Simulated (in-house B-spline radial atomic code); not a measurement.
**No⁶⁺: excited configurations**

Aim: the energies of several excited configurations of No⁶⁺ above a reference configuration, each from its own self-consistent run.

The numbers are computed with in-house B-spline radial atomic code version 1 (Dirac-Hartree-Fock, average of configuration, Fermi nucleus, basis-set limit), except any that are marked as measured or tabulated.

**1. The atom as given**

```
element       : nobelium (Z = 102)
charge        : +6
electrons     : 96
configuration : [Rn] 5f10
Hamiltonian   : Dirac-Coulomb
nucleus       : Fermi, rms radius 5.899 fm
```

The outer shells:

[Rn] 5f10
```
[Rn] core
5f [↑↓][↑↓][↑↓][↑ ][↑ ][↑ ][↑ ]
```

The boxes draw the filling by Hund's rule, which heavy ions in jj coupling don't follow; these runs average over all states of the configuration.

Input settings:

```ini
Z = 102
electrons = 96.0
configuration = [Rn] 5f10
hamiltonian = dirac
method = hf
spin_polarised = False
nucleus = fermi
rms_radius = 5.8989240695087215
mass_number = 259
atomic_mass = 259.100998364
speed_of_light = 137.035999084
```

This reference run was done before. Its total energy is -36732.627728 hartree, and its levels are (the highest eight at most):

```csv
orbital,occupation,energy (eV),<r> (bohr)
5p3/2,4,-403.76,0.6417
5d3/2,4,-270.37,0.6968
5d5/2,6,-253.18,0.7228
6s1/2,2,-159.31,1.162
6p1/2,2,-127.30,1.248
6p3/2,4,-104.07,1.441
5f5/2,4.28571,-103.75,0.9070
5f7/2,5.71429,-100.90,0.9268
```

**2. Configuration [Xe] 4f14 5d10 5f10 6s2 6p5 10f1**

The settings differ from step 1 so:

```diff
@@ -2,3 +2,3 @@
 electrons = 96.0
-configuration = [Rn] 5f10
+configuration = [Xe] 4f14 5d10 5f10 6s2 6p5 10f1
 hamiltonian = dirac
```

Main fields of the result record, rounded:

```text
{
  "status": "converged",
  "scf [iteration, energy, orbital gradient]": [
    [1, -36693.2201273, 2.65],
    [2, -36719.7527027, 0.724],
    [3, -36728.2108507, 0.219],
    [4, -36728.837199, 0.0786],
    [5, -36728.9032478, 0.0225],
    [6, -36728.910682, 0.00759],
    [7, -36728.9115595, 0.000573],
    [8, -36728.9115706, 0.000159],
    [9, -36728.911571, 6.73e-06],
    [10, -36728.911571, 9.59e-07]
  ],
  "energy [hartree]": {"total": -36728.911571, "kinetic": 47936.5935095, "nuclear": -97236.4004121, "coulomb": 13129.5575842, "exact_exchange": -558.662252612},
  "breit [hartree]": {"gaunt": 61.6633, "retardation": -6.403847, "frequency_dependence": -1.657257},
  "qed [hartree]": {"self_energy": 54.00943, "uehling": -16.02704, "wichmann_kroll": 0.9474496},
  "recoil [hartree]": 0.04152935,
  "total_with_corrections [hartree]": -36636.3380051,
  "orbitals [hartree, bohr; first row names the columns]": [
    ["name", "occ", "eps", "<r>"],
    ["1s1/2", 2.0, -5530.677, 0.01162],
    ["2s1/2", 2.0, -1086.8523, 0.047828],
    ["2p1/2", 2.0, -1051.3804, 0.038106],
    ["2p3/2", 4.0, -812.8143, 0.049762],
    ["3s1/2", 2.0, -289.47202, 0.12524],
    ["3p1/2", 2.0, -273.16522, 0.11694],
    ["3p3/2", 4.0, -216.25209, 0.13768],
    ["3d3/2", 4.0, -191.19155, 0.11816],
    ["3d5/2", 6.0, -180.50555, 0.12409],
    ["4s1/2", 2.0, -82.675327, 0.26987],
    ["4p1/2", 2.0, -75.023031, 0.2667],
    ["4p3/2", 4.0, -59.259038, 0.30488],
    ["4d3/2", 4.0, -47.28234, 0.29826],
    ["4d5/2", 6.0, -44.502549, 0.30923],
    ["5s1/2", 2.0, -22.813778, 0.54884],
    ["5p1/2", 2.0, -19.530332, 0.56473],
    ["5p3/2", 4.0, -15.392056, 0.64235],
    ["4f5/2", 6.0, -28.728633, 0.29147],
    ["4f7/2", 8.0, -27.957361, 0.29667],
    ["5d3/2", 4.0, -10.490393, 0.69568],
    ["5d5/2", 6.0, -9.8594274, 0.72159],
    ["5f5/2", 4.2857, -4.3533798, 0.89783],
    ["5f7/2", 5.7143, -4.2488788, 0.91647],
    ["6s1/2", 2.0, -6.3211027, 1.1518],
    ["6p1/2", 1.6667, -5.1686451, 1.234],
    ["6p3/2", 3.3333, -4.2949907, 1.4161],
    ["10f5/2", 0.42857, -0.36522374, 13.564],
    ["10f7/2", 0.57143, -0.3641462, 13.608]
  ],
  "sum_r [bohr^k]": {"-1": 953.6507, "1": 55.77305, "2": 242.5572},
  "energy_minus_base [hartree]": 3.71615703,
  "energy_minus_base_with_corrections [hartree]": 3.70852775
}
```

Run time: 1.6 s. Hardware: 1 thread, shared host.

energy_minus_base is the energy less that of the reference run.

**3. Run with [Xe] 4f14 5d9 5f10 6s2 6p6 7g1**

The settings differ from step 2 so:

```diff
@@ -2,3 +2,3 @@
 electrons = 96.0
-configuration = [Xe] 4f14 5d10 5f10 6s2 6p5 10f1
+configuration = [Xe] 4f14 5d9 5f10 6s2 6p6 7g1
 hamiltonian = dirac
```

From the record:

```text
{
  "status": "converged",
  "scf [iteration, energy, orbital gradient]": [
    [1, -36684.1315665, 2.65],
    [2, -36713.4382766, 0.745],
    [3, -36722.9183451, 0.235],
    [4, -36723.6705595, 0.0837],
    [5, -36723.7486049, 0.021],
    [6, -36723.7578714, 0.00751],
    [7, -36723.75904, 0.000418],
    [8, -36723.7590475, 0.000198],
    [9, -36723.7590483, 5.9e-06],
    [10, -36723.7590483, 5.26e-07]
  ],
  "energy [hartree]": {"total": -36723.7590483, "kinetic": 47933.1658956, "nuclear": -97205.4712533, "coulomb": 13105.9587981, "exact_exchange": -557.412488663},
  "breit [hartree]": {"gaunt": 61.66257, "retardation": -6.403472, "frequency_dependence": -1.658016},
  "qed [hartree]": {"self_energy": 54.01358, "uehling": -16.02803, "wichmann_kroll": 0.9475131},
  "recoil [hartree]": 0.04154192,
  "total_with_corrections [hartree]": -36631.1833616,
  "orbitals [hartree, bohr; first row names the columns]": [
    ["name", "occ", "eps", "<r>"],
    ["1s1/2", 2.0, -5530.9984, 0.01162],
    ["2s1/2", 2.0, -1087.1903, 0.047828],
    ["2p1/2", 2.0, -1051.7182, 0.038106],
    ["2p3/2", 4.0, -813.15172, 0.049762],
    ["3s1/2", 2.0, -289.78473, 0.12524],
    ["3p1/2", 2.0, -273.48111, 0.11693],
    ["3p3/2", 4.0, -216.56248, 0.13767],
    ["3d3/2", 4.0, -191.50448, 0.11816],
    ["3d5/2", 6.0, -180.81705, 0.12408],
    ["4s1/2", 2.0, -82.964292, 0.26984],
    ["4p1/2", 2.0, -75.311434, 0.26666],
    ["4p3/2", 4.0, -59.544199, 0.3048],
    ["4d3/2", 4.0, -47.560267, 0.29849],
    ["4d5/2", 6.0, -44.779421, 0.30948],
    ["5s1/2", 2.0, -23.027813, 0.54753],
    ["5p1/2", 2.0, -19.723618, 0.56263],
    ["5p3/2", 4.0, -15.554535, 0.63922],
    ["4f5/2", 6.0, -29.012928, 0.29131],
    ["4f7/2", 8.0, -28.241225, 0.29651],
    ["5d3/2", 3.6, -10.67579, 0.69198],
    ["5d5/2", 5.4, -10.037595, 0.71713],
    ["5f5/2", 4.2857, -4.4644666, 0.88373],
    ["5f7/2", 5.7143, -4.3538446, 0.90142],
    ["6s1/2", 2.0, -6.4291238, 1.1433],
    ["6p1/2", 2.0, -5.2199706, 1.222],
    ["6p3/2", 4.0, -4.3125966, 1.4017],
    ["7g7/2", 0.44444, -0.51876315, 8.5144],
    ["7g9/2", 0.55556, -0.51933096, 8.5028]
  ],
  "sum_r [bohr^k]": {"-1": 953.3475, "1": 51.03379, "2": 119.4335},
  "energy_minus_base [hartree]": 8.8686798,
  "energy_minus_base_with_corrections [hartree]": 8.86317129
}
```

Wall time 1.5 s (1 thread, shared host).

**4. [Xe] 4f14 5d10 5f10 6s2 6p5 8f1**

The settings differ from step 3 so:

```diff
@@ -2,3 +2,3 @@
 electrons = 96.0
-configuration = [Xe] 4f14 5d9 5f10 6s2 6p6 7g1
+configuration = [Xe] 4f14 5d10 5f10 6s2 6p5 8f1
 hamiltonian = dirac
```

From the record:

```text
{
  "status": "converged",
  "scf [iteration, energy, orbital gradient]": [
    [1, -36693.699308, 2.65],
    [2, -36719.9092862, 0.724],
    [3, -36728.4854757, 0.218],
    [4, -36729.1143012, 0.0774],
    [5, -36729.1789844, 0.0222],
    [6, -36729.1865679, 0.00769],
    [7, -36729.1874837, 0.000582],
    [8, -36729.1874949, 0.000159],
    [9, -36729.1874953, 6.16e-06],
    [10, -36729.1874953, 8.31e-07]
  ],
  "energy [hartree]": {"total": -36729.1874953, "kinetic": 47936.8542292, "nuclear": -97243.9558651, "coulomb": 13136.5831079, "exact_exchange": -558.668967263},
  "breit [hartree]": {"gaunt": 61.66322, "retardation": -6.403836, "frequency_dependence": -1.657251},
  "qed [hartree]": {"self_energy": 54.00939, "uehling": -16.02703, "wichmann_kroll": 0.9474491},
  "recoil [hartree]": 0.04152988,
  "total_with_corrections [hartree]": -36636.6140236,
  "orbitals [hartree, bohr; first row names the columns]": [
    ["name", "occ", "eps", "<r>"],
    ["1s1/2", 2.0, -5530.6028, 0.01162],
    ["2s1/2", 2.0, -1086.7779, 0.047828],
    ["2p1/2", 2.0, -1051.306, 0.038106],
    ["2p3/2", 4.0, -812.73983, 0.049762],
    ["3s1/2", 2.0, -289.39737, 0.12524],
    ["3p1/2", 2.0, -273.09059, 0.11694],
    ["3p3/2", 4.0, -216.17746, 0.13768],
    ["3d3/2", 4.0, -191.11694, 0.11816],
    ["3d5/2", 6.0, -180.43094, 0.12409],
    ["4s1/2", 2.0, -82.600904, 0.26987],
    ["4p1/2", 2.0, -74.948615, 0.2667],
    ["4p3/2", 4.0, -59.184691, 0.30488],
    ["4d3/2", 4.0, -47.208002, 0.29826],
    ["4d5/2", 6.0, -44.428228, 0.30923],
    ["5s1/2", 2.0, -22.739907, 0.54885],
    ["5p1/2", 2.0, -19.456544, 0.56474],
    ["5p3/2", 4.0, -15.318461, 0.64237],
    ["4f5/2", 6.0, -28.654303, 0.29147],
    ["4f7/2", 8.0, -27.88304, 0.29667],
    ["5d3/2", 4.0, -10.417003, 0.69571],
    ["5d5/2", 6.0, -9.7860953, 0.72162],
    ["5f5/2", 4.2857, -4.2805642, 0.89799],
    ["5f7/2", 5.7143, -4.1761124, 0.91665],
    ["6s1/2", 2.0, -6.2487533, 1.152],
    ["6p1/2", 1.6667, -5.0967184, 1.2344],
    ["6p3/2", 3.3333, -4.2238759, 1.4168],
    ["8f5/2", 0.42857, -0.6419473, 7.3789],
    ["8f7/2", 0.57143, -0.63954658, 7.4124]
  ],
  "sum_r [bohr^k]": {"-1": 953.7248, "1": 49.58755, "2": 96.97233},
  "energy_minus_base [hartree]": 3.44023277,
  "energy_minus_base_with_corrections [hartree]": 3.43250928
}
```

Run time: 1.4 s. Hardware: 1 thread, shared host.

**5. Configuration [Xe] 4f13 5d10 5f10 6s2 6p6 9d1**

The settings differ from step 4 so:

```diff
@@ -2,3 +2,3 @@
 electrons = 96.0
-configuration = [Xe] 4f14 5d10 5f10 6s2 6p5 8f1
+configuration = [Xe] 4f13 5d10 5f10 6s2 6p6 9d1
 hamiltonian = dirac
```

From the record:

```text
{
  "status": "converged",
  "scf [iteration, energy, orbital gradient]": [
    [1, -36664.130007, 2.65],
    [2, -36694.0947498, 0.799],
    [3, -36705.2837397, 0.24],
    [4, -36706.0670463, 0.0875],
    [5, -36706.1424326, 0.0251],
    [6, -36706.1515989, 0.00808],
    [7, -36706.1531004, 0.000482],
    [8, -36706.1531071, 0.000185],
    [9, -36706.1531077, 6.39e-06],
    [10, -36706.1531077, 7.29e-07]
  ],
  "energy [hartree]": {"total": -36706.1531077, "kinetic": 47919.7844866, "nuclear": -97119.5972043, "coulomb": 13048.9196139, "exact_exchange": -555.260003951},
  "breit [hartree]": {"gaunt": 61.6762, "retardation": -6.407547, "frequency_dependence": -1.659158},
  "qed [hartree]": {"self_energy": 54.02216, "uehling": -16.02959, "wichmann_kroll": 0.9476062},
  "recoil [hartree]": 0.04154551,
  "total_with_corrections [hartree]": -36613.561905,
  "orbitals [hartree, bohr; first row names the columns]": [
    ["name", "occ", "eps", "<r>"],
    ["1s1/2", 2.0, -5531.8641, 0.01162],
    ["2s1/2", 2.0, -1088.144, 0.04783],
    ["2p1/2", 2.0, -1052.6487, 0.038108],
    ["2p3/2", 4.0, -814.11287, 0.049765],
    ["3s1/2", 2.0, -290.85352, 0.12523],
    ["3p1/2", 2.0, -274.54096, 0.11693],
    ["3p3/2", 4.0, -217.61767, 0.13765],
    ["3d3/2", 4.0, -192.55146, 0.11813],
    ["3d5/2", 6.0, -181.8667, 0.12405],
    ["4s1/2", 2.0, -83.763948, 0.26925],
    ["4p1/2", 2.0, -76.108751, 0.266],
    ["4p3/2", 4.0, -60.235899, 0.30383],
    ["4d3/2", 4.0, -48.250399, 0.29696],
    ["4d5/2", 6.0, -45.443144, 0.30779],
    ["5s1/2", 2.0, -23.307487, 0.54461],
    ["5p1/2", 2.0, -20.004391, 0.55926],
    ["5p3/2", 4.0, -15.767099, 0.63505],
    ["4f5/2", 5.5714, -29.798333, 0.28874],
    ["4f7/2", 7.4286, -29.016043, 0.29381],
    ["5d3/2", 4.0, -10.815194, 0.68623],
    ["5d5/2", 6.0, -10.16052, 0.71131],
    ["5f5/2", 4.2857, -4.553066, 0.87029],
    ["5f7/2", 5.7143, -4.4381328, 0.8879],
    ["6s1/2", 2.0, -6.4593787, 1.1385],
    ["6p1/2", 2.0, -5.245175, 1.2166],
    ["6p3/2", 4.0, -4.3317103, 1.3963],
    ["9d3/2", 0.4, -0.62525632, 8.0617],
    ["9d5/2", 0.6, -0.61700561, 8.1747]
  ],
  "sum_r [bohr^k]": {"-1": 952.5056, "1": 50.74642, "2": 109.7414},
  "energy_minus_base [hartree]": 26.4746203,
  "energy_minus_base_with_corrections [hartree]": 26.4846279
}
```

It took 1.5 s on 1 thread, shared host.

**6. Run with [Xe] 4f14 5d10 5f10 6s2 6p5 7s1**

The settings differ from step 5 so:

```diff
@@ -2,3 +2,3 @@
 electrons = 96.0
-configuration = [Xe] 4f13 5d10 5f10 6s2 6p6 9d1
+configuration = [Xe] 4f14 5d10 5f10 6s2 6p5 7s1
 hamiltonian = dirac
```

From the record:

```text
{
  "status": "converged",
  "scf [iteration, energy, orbital gradient]": [
    [1, -36695.776828, 2.66],
    [2, -36720.7164221, 0.783],
    [3, -36730.1085267, 0.228],
    [4, -36730.7627967, 0.0711],
    [5, -36730.827463, 0.0207],
    [6, -36730.8350189, 0.00734],
    [7, -36730.8358872, 0.000607],
    [8, -36730.835898, 0.000133],
    [9, -36730.8358983, 5.51e-06],
    [10, -36730.8358983, 5.07e-07]
  ],
  "energy [hartree]": {"total": -36730.8358983, "kinetic": 47939.3545408, "nuclear": -97273.8549692, "coulomb": 13162.4046355, "exact_exchange": -558.740105459},
  "breit [hartree]": {"gaunt": 61.66547, "retardation": -6.404074, "frequency_dependence": -1.657119},
  "qed [hartree]": {"self_energy": 54.01269, "uehling": -16.0281, "wichmann_kroll": 0.9475068},
  "recoil [hartree]": 0.04153007,
  "total_with_corrections [hartree]": -36638.2579965,
  "orbitals [hartree, bohr; first row names the columns]": [
    ["name", "occ", "eps", "<r>"],
    ["1s1/2", 2.0, -5530.3205, 0.01162],
    ["2s1/2", 2.0, -1086.5013, 0.047828],
    ["2p1/2", 2.0, -1051.0275, 0.038106],
    ["2p3/2", 4.0, -812.46243, 0.049762],
    ["3s1/2", 2.0, -289.12417, 0.12524],
    ["3p1/2", 2.0, -272.81607, 0.11694],
    ["3p3/2", 4.0, -215.90319, 0.13768],
    ["3d3/2", 4.0, -190.84223, 0.11816],
    ["3d5/2", 6.0, -180.15632, 0.12409],
    ["4s1/2", 2.0, -82.329218, 0.26986],
    ["4p1/2", 2.0, -74.675435, 0.2667],
    ["4p3/2", 4.0, -58.911705, 0.30488],
    ["4d3/2", 4.0, -46.934757, 0.29827],
    ["4d5/2", 6.0, -44.155033, 0.30924],
    ["5s1/2", 2.0, -22.471624, 0.5488],
    ["5p1/2", 2.0, -19.185744, 0.56478],
    ["5p3/2", 4.0, -15.048438, 0.6425],
    ["4f5/2", 6.0, -28.380859, 0.29148],
    ["4f7/2", 8.0, -27.609586, 0.29668],
    ["5d3/2", 4.0, -10.147112, 0.69591],
    ["5d5/2", 6.0, -9.5165083, 0.72186],
    ["5f5/2", 4.2857, -4.0134159, 0.89988],
    ["5f7/2", 5.7143, -3.9092045, 0.91877],
    ["6s1/2", 2.0, -5.995756, 1.1526],
    ["6p1/2", 1.6667, -4.8398219, 1.2384],
    ["6p3/2", 3.3333, -3.9752566, 1.4275],
    ["7s1/2", 1.0, -2.292202, 2.3867]
  ],
  "sum_r [bohr^k]": {"-1": 954.0179, "1": 44.64295, "2": 41.88723},
  "energy_minus_base [hartree]": 1.79182975,
  "energy_minus_base_with_corrections [hartree]": 1.78853637
}
```

It took 1.2 s on 1 thread, shared host.

**7. Run with [Xe] 4f13 5d10 5f10 6s2 6p6 8p1**

The settings differ from step 6 so:

```diff
@@ -2,3 +2,3 @@
 electrons = 96.0
-configuration = [Xe] 4f14 5d10 5f10 6s2 6p5 7s1
+configuration = [Xe] 4f13 5d10 5f10 6s2 6p6 8p1
 hamiltonian = dirac
```

From the record:

```text
{
  "status": "converged",
  "scf [iteration, energy, orbital gradient]": [
    [1, -36664.7928033, 2.65],
    [2, -36694.2121827, 0.82],
    [3, -36705.779224, 0.239],
    [4, -36706.5764605, 0.0858],
    [5, -36706.6480099, 0.0239],
    [6, -36706.6574816, 0.00804],
    [7, -36706.6590009, 0.000515],
    [8, -36706.6590038, 0.000184],
    [9, -36706.6590043, 5.31e-06],
    [10, -36706.6590043, 3.6e-07]
  ],
  "energy [hartree]": {"total": -36706.6590043, "kinetic": 47920.4024074, "nuclear": -97130.2301232, "coulomb": 13058.4425247, "exact_exchange": -555.27381316},
  "breit [hartree]": {"gaunt": 61.67704, "retardation": -6.407667, "frequency_dependence": -1.65921},
  "qed [hartree]": {"self_energy": 54.02232, "uehling": -16.02962, "wichmann_kroll": 0.9476081},
  "recoil [hartree]": 0.04154605,
  "total_with_corrections [hartree]": -36614.0669813,
  "orbitals [hartree, bohr; first row names the columns]": [
    ["name", "occ", "eps", "<r>"],
    ["1s1/2", 2.0, -5531.7606, 0.01162],
    ["2s1/2", 2.0, -1088.0422, 0.04783],
    ["2p1/2", 2.0, -1052.5467, 0.038108],
    ["2p3/2", 4.0, -814.01118, 0.049765],
    ["3s1/2", 2.0, -290.75257, 0.12523],
    ["3p1/2", 2.0, -274.44004, 0.11693],
    ["3p3/2", 4.0, -217.51678, 0.13765],
    ["3d3/2", 4.0, -192.45039, 0.11813],
    ["3d5/2", 6.0, -181.76565, 0.12405],
    ["4s1/2", 2.0, -83.663387, 0.26925],
    ["4p1/2", 2.0, -76.008231, 0.266],
    ["4p3/2", 4.0, -60.135453, 0.30383],
    ["4d3/2", 4.0, -48.1497, 0.29696],
    ["4d5/2", 6.0, -45.342459, 0.30779],
    ["5s1/2", 2.0, -23.207709, 0.54462],
    ["5p1/2", 2.0, -19.904627, 0.55926],
    ["5p3/2", 4.0, -15.667532, 0.63506],
    ["4f5/2", 5.5714, -29.697635, 0.28874],
    ["4f7/2", 7.4286, -28.915342, 0.29381],
    ["5d3/2", 4.0, -10.71548, 0.6863],
    ["5d5/2", 6.0, -10.06084, 0.71138],
    ["5f5/2", 4.2857, -4.4541045, 0.87061],
    ["5f7/2", 5.7143, -4.3392216, 0.88825],
    ["6s1/2", 2.0, -6.3628441, 1.1386],
    ["6p1/2", 2.0, -5.1489113, 1.2169],
    ["6p3/2", 4.0, -4.236525, 1.3972],
    ["8p1/2", 0.33333, -1.1834252, 4.3939],
    ["8p3/2", 0.66667, -1.097758, 4.7428]
  ],
  "sum_r [bohr^k]": {"-1": 952.6099, "1": 47.25231, "2": 59.79468},
  "energy_minus_base [hartree]": 25.9687238,
  "energy_minus_base_with_corrections [hartree]": 25.9795515
}
```

Run time: 1.4 s. Hardware: 1 thread, shared host.

Radial density 4πr²n(r) and radial functions P(r) = rR(r):

```csv
r (bohr),4πr²n,4f7/2,5f7/2,8p3/2
0.00172,73.82,0.0000,0.0000,0.0018
0.00279,113.7,0.0000,0.0000,0.0041
0.00452,153.1,0.0000,0.0000,0.0092
0.00733,169.4,0.0002,0.0001,0.0193
0.0119,152.8,0.0011,0.0005,0.0368
0.0193,152.5,0.0064,0.0027,0.0584
0.0312,197.7,0.0323,0.0138,0.0636
0.0506,179.1,0.1410,0.0598,0.0141
0.0819,184.7,0.4876,0.2035,-0.0759
0.133,169.3,1.2201,0.4835,-0.0451
0.215,142.9,1.9100,0.6192,0.1157
0.349,92.96,1.5903,0.0307,-0.0194
0.565,56.08,0.5567,-0.9624,-0.1574
0.916,29.98,0.0582,-1.0849,0.2092
1.48,9.049,0.0006,-0.4797,0.0636
2.41,0.5919,-0.0001,-0.0757,-0.3973
3.90,0.1898,0.0000,-0.0025,0.3791
6.32,0.1357,0.0000,0.0000,0.3941
10.2,0.0002911,0.0000,0.0000,0.0195
16.6,2.964e-10,0.0000,0.0000,0.0000
```

Clear maxima of the radial density (full grid of the record): 0.0073, 0.040, 0.10, 0.27, 5.0 bohr.

**8. All configurations in order**

| net move | configuration | energy above the reference (eV) | with Breit, QED, recoil (eV) | largest <r> (bohr) |
| --- | --- | --- | --- | --- |
| 6p → 7s | [Xe] 4f14 5d10 5f10 6s2 6p5 7s1 | 48.758 | 48.669 | 2.39 |
| 6p → 8f | [Xe] 4f14 5d10 5f10 6s2 6p5 8f1 | 93.614 | 93.403 | 7.41 |
| 6p → 10f | [Xe] 4f14 5d10 5f10 6s2 6p5 10f1 | 101.12 | 100.91 | 13.6 |
| 5d → 7g | [Xe] 4f14 5d9 5f10 6s2 6p6 7g1 | 241.33 | 241.18 | 8.51 |
| 4f → 8p | [Xe] 4f13 5d10 5f10 6s2 6p6 8p1 | 706.64 | 706.94 | 4.74 |
| 4f → 9d | [Xe] 4f13 5d10 5f10 6s2 6p6 9d1 | 720.41 | 720.68 | 8.17 |

Quantum defects of the promoted electron, δ = n − ζ/√(−2ε) with ζ = 7 and ε its orbital energy in hartree:

| promotion | δ |
| --- | --- |
| 6p → 7s | 3.731 |
| 6p → 8f | 1.816 |
| 6p → 10f | 1.803 |
| 5d → 7g | 0.130 |
| 4f → 8p | 3.336 |
| 4f → 9d | 2.715 |

The lowest of them is 6p → 7s at 48.758 eV and the highest 4f → 9d at 720.41 eV. Koopmans' estimate of the ionisation threshold is 100.90 eV; 3 configurations exceed it by over 2 % and could autoionise. Of those tabulated, the defect is largest for 7s (3.73) and least for 7g (0.13): low angular momentum penetrates the core, high angular momentum stays outside it. Two partly filled shells share a symmetry and can mix in the average, which may lower the energy, for: 6p → 8f; 6p → 10f; 4f → 8p; 4f → 9d. These are averages over configurations, without correlation, not spectroscopic levels.
